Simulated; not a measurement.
# Sr2Rh: pressure against volume, part 2 of 2

How stiff is Sr2Rh, and at what volume does the pressure vanish? The cell is scaled evenly, atoms carried along, and solved with LAPW, PAW and all-electron datasets made for the crystal.

DFT LDA; a Materials Project cell. «Crystal datasets» are all-electron PAW datasets made for this crystal.

**7. Volume × 1.03, LAPW**

The input, input.yaml:

```yaml
crystal:
  lattice:
    - [0.0, 3.6871055314, 3.6871055314]
    - [3.6871055314, 0.0, 3.6871055314]
    - [3.6871055314, 3.6871055314, 0.0]
  atoms:
    - { symbol: Sr, position: [0.75, 0.75, 0.75] }
    - { symbol: Sr, position: [0.25, 0.25, 0.25] }
    - { symbol: Rh, position: [0.0, 0.0, 0.0] }
kpoints:
  mp_grid: { grid: [10, 10, 10] }
scf:
  occupations: { method: fermi_dirac, width: 0.05 }
hamiltonian:
  xc: lda
  pseudopotentials: { kind: all_electron, lapw: { basis_error: 0.001 } }
output:
  forces: true
  stress: true
  eigenvalues: true
```

Started as:

```
$ dft run input.yaml --threads 1 --pin off --max-ram 4096MiB --backend cpu --events-out ev --progress --plain --runs-dir out
```

The program printed (excerpt; [...] marks lines left out):

```text
LAPW: plane waves up to 6.587 Å⁻¹, error target 1.0e-3 eV per atom; small_component_spin mean_spin; Sr in spheres of 1.506 Å, 26 of its electrons in bands, Dirac shells []; Rh in spheres of 1.687 Å, 17 of its electrons in bands, Dirac shells []
[...]
Pseudopotentials: kind: all_electron
Pseudopotential: Sr, LAPW, valence charge 26, Koelling and Harmon's equation, gaussian nucleus
Pseudopotential: Rh, LAPW, valence charge 17, Koelling and Harmon's equation, gaussian nucleus
Functional definition: SPW92
[...]
Crystal: 3 atoms, lattice volume = 100.251 Å³
Basis set: ecut = 165.31937308364007 eV, 531 PW (Γ), exchange–correlation at level 2
Bands: 42, of which v1, the nominal top of the filled ones, is band 35 counted from 1 (34 counted from 0)
Symmetry: 48 space group operations
Space group: Fm-3m (ITA 225), of the structure as read, at distance tolerance 4.6e-5 Å
k-points: 47 of 1000
[...]
the basis was enlarged: its passes take 122.1 KiB over the memory plan, 1 of 1 planned eigensolver slots
[...]
SCF iter   9: F=-302902.052543 eV  HF=-302902.052543 eV  |F-HF|=6.44e-8  |Δ(HF+E_count)|=   5.06e-7  Δρ=4.25e-6  dr2=4.18e-8  ethr=7.50e-10  ⟨swp⟩=3.0  Hψ=6239  notcnv=0
[...]
SCF converged after 9 iterations
Free energy (F): -302902.052543 eV
[...]
E sigma→0 (E₀):  -302902.040708 eV
Entropy (-TS):   -0.023670 eV (-7.890 meV/atom)
Fermi energy:    9.175980 eV
[...]
--- Forces (eV/Å), atoms counted from 1 ---
  atom   1  Sr     0.00000000     0.00000000     0.00000000
  atom   2  Sr    -0.00000000     0.00000000     0.00000000
  atom   3  Rh    -0.00000000     0.00000000    -0.00000000
[...]
--- Stress (GPa, compression-positive) ---
       -3.826089      -0.000000      -0.000000
       -0.000000      -3.826089      -0.000000
       -0.000000      -0.000000      -3.826089
  P = ⅓ Tr σ = -3.8261 GPa (-38.261 kbar)
--- Band table (eV; the first three rows and the last of 47) ---
[...]
```

It took 60 s on 1 thread of Intel Xeon at 2.50GHz (Skylake/Cascade Lake), shared host; peak memory 0.44 GiB.

Read from it: pressure -3.83 GPa; no gap.

**8. Volume × 1.03, PAW**

input.yaml: that of step 7 with these lines changed.

```diff
@@ -15,3 +15,3 @@
   xc: lda
-  pseudopotentials: { kind: all_electron, lapw: { basis_error: 0.001 } }
+  pseudopotentials: { kind: paw }
 output:
@@ -20 +20,2 @@
   eigenvalues: true
+  efg: { contact_densities: true }
```

Started as:

```
$ dft run input.yaml --threads 1 --pin off --max-ram 4096MiB --backend cpu --events-out ev --progress --plain --runs-dir out
```

The program printed (excerpt; [...] marks lines left out):

```text
Sr, Rh: output.efg is read without spin–orbit coupling, which moves field gradients at and beside such atoms by some per cent and up to a factor of two; PAW files take it under magnetization.noncollinear and magnetization.spin_orbit
[...]
Pseudopotentials: kind: paw
Pseudopotential: Sr, paw, valence charge 10, recommended cutoff 420 eV (normal)
Pseudopotential: Rh, paw, valence charge 17, recommended cutoff 420 eV (normal)
Functional definition: SPW92
[...]
Crystal: 3 atoms, lattice volume = 100.251 Å³
Basis set: ecut = 420 eV, 1917 PW (Γ)
Bands: 23, of which v1, the nominal top of the filled ones, is band 19 counted from 1 (18 counted from 0)
Symmetry: 48 space group operations
Space group: Fm-3m (ITA 225), of the structure as read, at distance tolerance 4.6e-5 Å
k-points: 47 of 1000
[...]
  atom   2  Sr    -0.00000000    -0.00000000    -0.00000000
  atom   3  Rh    -0.00000000     0.00000000    -0.00000000
[...]
--- Stress (GPa, compression-positive) ---
       -3.824101       0.000000      -0.000000
       -0.000000      -3.824101       0.000000
        0.000000       0.000000      -3.824101
  P = ⅓ Tr σ = -3.8241 GPa (-38.241 kbar)
--- PAW observables at the nuclei: V_zz in 10²¹ V/m², potentials from the cell's mean, atoms counted from 1 ---
  atom   1  Sr V_zz =    +0.000000   η = 0.0000   by run symmetry: forbidden
            electrostatic potential = -5508.700957 V   contact ρ = 399284.272931 e/Å³
  atom   2  Sr V_zz =    +0.000000   η = 0.0000   by run symmetry: forbidden
            electrostatic potential = -5508.700957 V   contact ρ = 399284.272931 e/Å³
  atom   3  Rh V_zz =    -0.000000   η = 0.0000   by run symmetry: forbidden
            electrostatic potential = -7016.236165 V   contact ρ = 786627.041893 e/Å³
--- Band table (eV; the first three rows and the last of 47) ---
[... band rows left out ...]
[...]
```

Wall time 22 s (1 thread of Intel Xeon at 2.50GHz (Skylake/Cascade Lake), shared host); peak memory 0.45 GiB.

Read from it: pressure -3.82 GPa; no gap.

**9. Volume × 1.06, LAPW**

The input, input.yaml:

```yaml
crystal:
  lattice:
    - [0.0, 3.7225606442, 3.7225606442]
    - [3.7225606442, 0.0, 3.7225606442]
    - [3.7225606442, 3.7225606442, 0.0]
  atoms:
    - { symbol: Sr, position: [0.75, 0.75, 0.75] }
    - { symbol: Sr, position: [0.25, 0.25, 0.25] }
    - { symbol: Rh, position: [0.0, 0.0, 0.0] }
kpoints:
  mp_grid: { grid: [10, 10, 10] }
scf:
  occupations: { method: fermi_dirac, width: 0.05 }
hamiltonian:
  xc: lda
  pseudopotentials: { kind: all_electron, lapw: { basis_error: 0.001 } }
output:
  forces: true
  stress: true
  eigenvalues: true
```

Started as:

```
$ dft run input.yaml --threads 1 --pin off --max-ram 4096MiB --backend cpu --events-out ev --progress --plain --runs-dir out
```

The program printed (excerpt; [...] marks lines left out):

```text
LAPW: plane waves up to 6.517 Å⁻¹, error target 1.0e-3 eV per atom; small_component_spin mean_spin; Sr in spheres of 1.521 Å, 26 of its electrons in bands, Dirac shells []; Rh in spheres of 1.702 Å, 17 of its electrons in bands, Dirac shells []
[...]
Pseudopotentials: kind: all_electron
Pseudopotential: Sr, LAPW, valence charge 26, Koelling and Harmon's equation, gaussian nucleus
Pseudopotential: Rh, LAPW, valence charge 17, Koelling and Harmon's equation, gaussian nucleus
Functional definition: SPW92
[...]
Crystal: 3 atoms, lattice volume = 103.170 Å³
Basis set: ecut = 161.79483648505115 eV, 531 PW (Γ), exchange–correlation at level 2
Bands: 42, of which v1, the nominal top of the filled ones, is band 35 counted from 1 (34 counted from 0)
Symmetry: 48 space group operations
Space group: Fm-3m (ITA 225), of the structure as read, at distance tolerance 4.7e-5 Å
k-points: 47 of 1000
[...]
the basis was enlarged: its passes take 122.1 KiB over the memory plan, 1 of 1 planned eigensolver slots
[...]
SCF iter  10: F=-302901.976963 eV  HF=-302901.976963 eV  |F-HF|=6.58e-9  |Δ(HF+E_count)|=   8.91e-9  Δρ=1.07e-6  dr2=2.87e-9  ethr=8.73e-11  ⟨swp⟩=2.7  Hψ=6138  notcnv=0
[...]
SCF converged after 10 iterations
Free energy (F): -302901.976963 eV
[...]
E sigma→0 (E₀):  -302901.965086 eV
Entropy (-TS):   -0.023755 eV (-7.918 meV/atom)
Fermi energy:    8.834405 eV
[...]
--- Forces (eV/Å), atoms counted from 1 ---
  atom   1  Sr     0.00000000    -0.00000000    -0.00000000
  atom   2  Sr     0.00000000    -0.00000000     0.00000000
  atom   3  Rh    -0.00000000     0.00000000    -0.00000000
[...]
--- Stress (GPa, compression-positive) ---
       -4.448714       0.000000       0.000000
        0.000000      -4.448714       0.000000
        0.000000       0.000000      -4.448714
  P = ⅓ Tr σ = -4.4487 GPa (-44.487 kbar)
--- Band table (eV; the first three rows and the last of 47) ---
[...]
```

Wall time 69 s (1 thread of Intel Xeon at 2.50GHz (Skylake/Cascade Lake), shared host); peak memory 0.44 GiB.

In short: pressure -4.45 GPa; no gap.

**10. Volume × 1.06, PAW**

input.yaml: that of step 9 with these lines changed.

```diff
@@ -15,3 +15,3 @@
   xc: lda
-  pseudopotentials: { kind: all_electron, lapw: { basis_error: 0.001 } }
+  pseudopotentials: { kind: paw }
 output:
@@ -20 +20,2 @@
   eigenvalues: true
+  efg: { contact_densities: true }
```

Started as:

```
$ dft run input.yaml --threads 1 --pin off --max-ram 4096MiB --backend cpu --events-out ev --progress --plain --runs-dir out
```

The program printed (excerpt; [...] marks lines left out):

```text
Sr, Rh: output.efg is read without spin–orbit coupling, which moves field gradients at and beside such atoms by some per cent and up to a factor of two; PAW files take it under magnetization.noncollinear and magnetization.spin_orbit
[...]
Pseudopotentials: kind: paw
Pseudopotential: Sr, paw, valence charge 10, recommended cutoff 420 eV (normal)
Pseudopotential: Rh, paw, valence charge 17, recommended cutoff 420 eV (normal)
Functional definition: SPW92
[...]
Crystal: 3 atoms, lattice volume = 103.170 Å³
Basis set: ecut = 420 eV, 1989 PW (Γ)
Bands: 23, of which v1, the nominal top of the filled ones, is band 19 counted from 1 (18 counted from 0)
Symmetry: 48 space group operations
Space group: Fm-3m (ITA 225), of the structure as read, at distance tolerance 4.7e-5 Å
k-points: 47 of 1000
[...]
  atom   2  Sr    -0.00000000     0.00000000     0.00000000
  atom   3  Rh    -0.00000000     0.00000000    -0.00000000
[...]
--- Stress (GPa, compression-positive) ---
       -4.446627       0.000000      -0.000000
        0.000000      -4.446627      -0.000000
        0.000000       0.000000      -4.446627
  P = ⅓ Tr σ = -4.4466 GPa (-44.466 kbar)
--- PAW observables at the nuclei: V_zz in 10²¹ V/m², potentials from the cell's mean, atoms counted from 1 ---
  atom   1  Sr V_zz =    +0.000000   η = 0.0000   by run symmetry: forbidden
            electrostatic potential = -5508.288189 V   contact ρ = 399283.894052 e/Å³
  atom   2  Sr V_zz =    +0.000000   η = 0.0000   by run symmetry: forbidden
            electrostatic potential = -5508.288189 V   contact ρ = 399283.894052 e/Å³
  atom   3  Rh V_zz =    +0.000000   η = 0.0000   by run symmetry: forbidden
            electrostatic potential = -7015.922033 V   contact ρ = 786624.119998 e/Å³
--- Band table (eV; the first three rows and the last of 47) ---
[... band rows left out ...]
[...]
```

Run time: 16 s. Hardware: 1 thread of Intel Xeon at 2.50GHz (Skylake/Cascade Lake), shared host; peak memory 0.45 GiB.

Read from it: pressure -4.45 GPa; no gap.

**11. Volume × 1.06, crystal datasets**

input.yaml: that of step 10 with these lines changed.

```diff
@@ -15,3 +15,3 @@
   xc: lda
-  pseudopotentials: { kind: paw }
+  pseudopotentials: { kind: all_electron, datasets: crystal }
 output:
```

Started as:

```
$ dft run input.yaml --threads 1 --pin off --max-ram 4096MiB --backend cpu --events-out ev --progress --plain --runs-dir out
```

The program printed (excerpt; [...] marks lines left out):

```text
[...]
Sr, Rh: output.efg is read without spin–orbit coupling, which moves field gradients at and beside such atoms by some per cent and up to a factor of two; PAW files take it under magnetization.noncollinear and magnetization.spin_orbit
[...]
Pseudopotentials: kind: all_electron
Pseudopotential: Sr, paw, valence charge 10, recommended cutoff 240 eV (normal), Koelling and Harmon's equation, gaussian nucleus
Pseudopotential: Rh, paw, valence charge 17, recommended cutoff 240 eV (normal), Koelling and Harmon's equation, gaussian nucleus
Functional definition: SPW92
[...]
Crystal: 3 atoms, lattice volume = 103.170 Å³
Basis set: ecut = 240 eV, 893 PW (Γ)
Bands: 23, of which v1, the nominal top of the filled ones, is band 19 counted from 1 (18 counted from 0)
Symmetry: 48 space group operations
Space group: Fm-3m (ITA 225), of the structure as read, at distance tolerance 4.7e-5 Å
[...]
       -4.449583      -0.000000       0.000000
        0.000000      -4.449583       0.000000
        0.000000       0.000000      -4.449583
  P = ⅓ Tr σ = -4.4496 GPa (-44.496 kbar)
--- PAW observables at the nuclei: V_zz in 10²¹ V/m², potentials from the cell's mean, atoms counted from 1 ---
  atom   1  Sr V_zz =    -0.000000   η = 0.0000   by run symmetry: forbidden
            electrostatic potential = -5504.183528 V   contact ρ = 399346.133077 e/Å³
  atom   2  Sr V_zz =    -0.000000   η = 0.0000   by run symmetry: forbidden
            electrostatic potential = -5504.183528 V   contact ρ = 399346.133077 e/Å³
  atom   3  Rh V_zz =    -0.000000   η = 0.0000   by run symmetry: forbidden
            electrostatic potential = -7011.825485 V   contact ρ = 786636.261873 e/Å³
--- Band table (eV; the first three rows and the last of 47) ---
  k-point 0: bands = ["-67.8787", "-35.8683", "-35.8683", "-35.8683", "-26.4392", "-26.3528", "-8.6235", "-8.6235", "-8.6235", "-8.3089", "-8.3089", "-8.3089", "5.0990", "7.4940", "7.4940", "7.8893", "7.8893", "7.8893", "9.5925", "9.5925"]
[...]
```

Run time: 40 s. Hardware: 1 thread of Intel Xeon at 2.50GHz (Skylake/Cascade Lake), shared host; peak memory 0.57 GiB.

In short: pressure -4.45 GPa; no gap.

**12. All volumes together**

| method | volume (Å³/atom) | F above the lowest (meV/atom) | pressure (GPa) |
| --- | --- | --- | --- |
| LAPW | 30.513 | 0.0 | -1.23 |
| LAPW | 31.470 | 10.4 | -2.23 |
| LAPW | 33.417 | 47.7 | -3.83 |
| LAPW | 34.390 | 72.9 | -4.45 |
| PAW | 30.513 | 0.0 | -1.23 |
| PAW | 31.470 | 10.4 | -2.23 |
| PAW | 33.417 | 47.7 | -3.82 |
| PAW | 34.390 | 72.9 | -4.45 |
| crystal datasets | 30.513 | – | -1.23 |
| crystal datasets | 34.390 | – | -4.45 |

**13. What came out**

What follows sums up all 2 parts.

| quantity | value |
| --- | --- |
| pressure at 30.51 Å³/atom (LAPW) | -1.23 GPa |
| pressure at 34.39 Å³/atom (LAPW) | -4.45 GPa |

In words: Over this range the mean stiffness −dP/dlnV is 27 GPa by LAPW; the pressure keeps one sign, so equilibrium lies outside the range. No thermal or zero-point expansion is included.
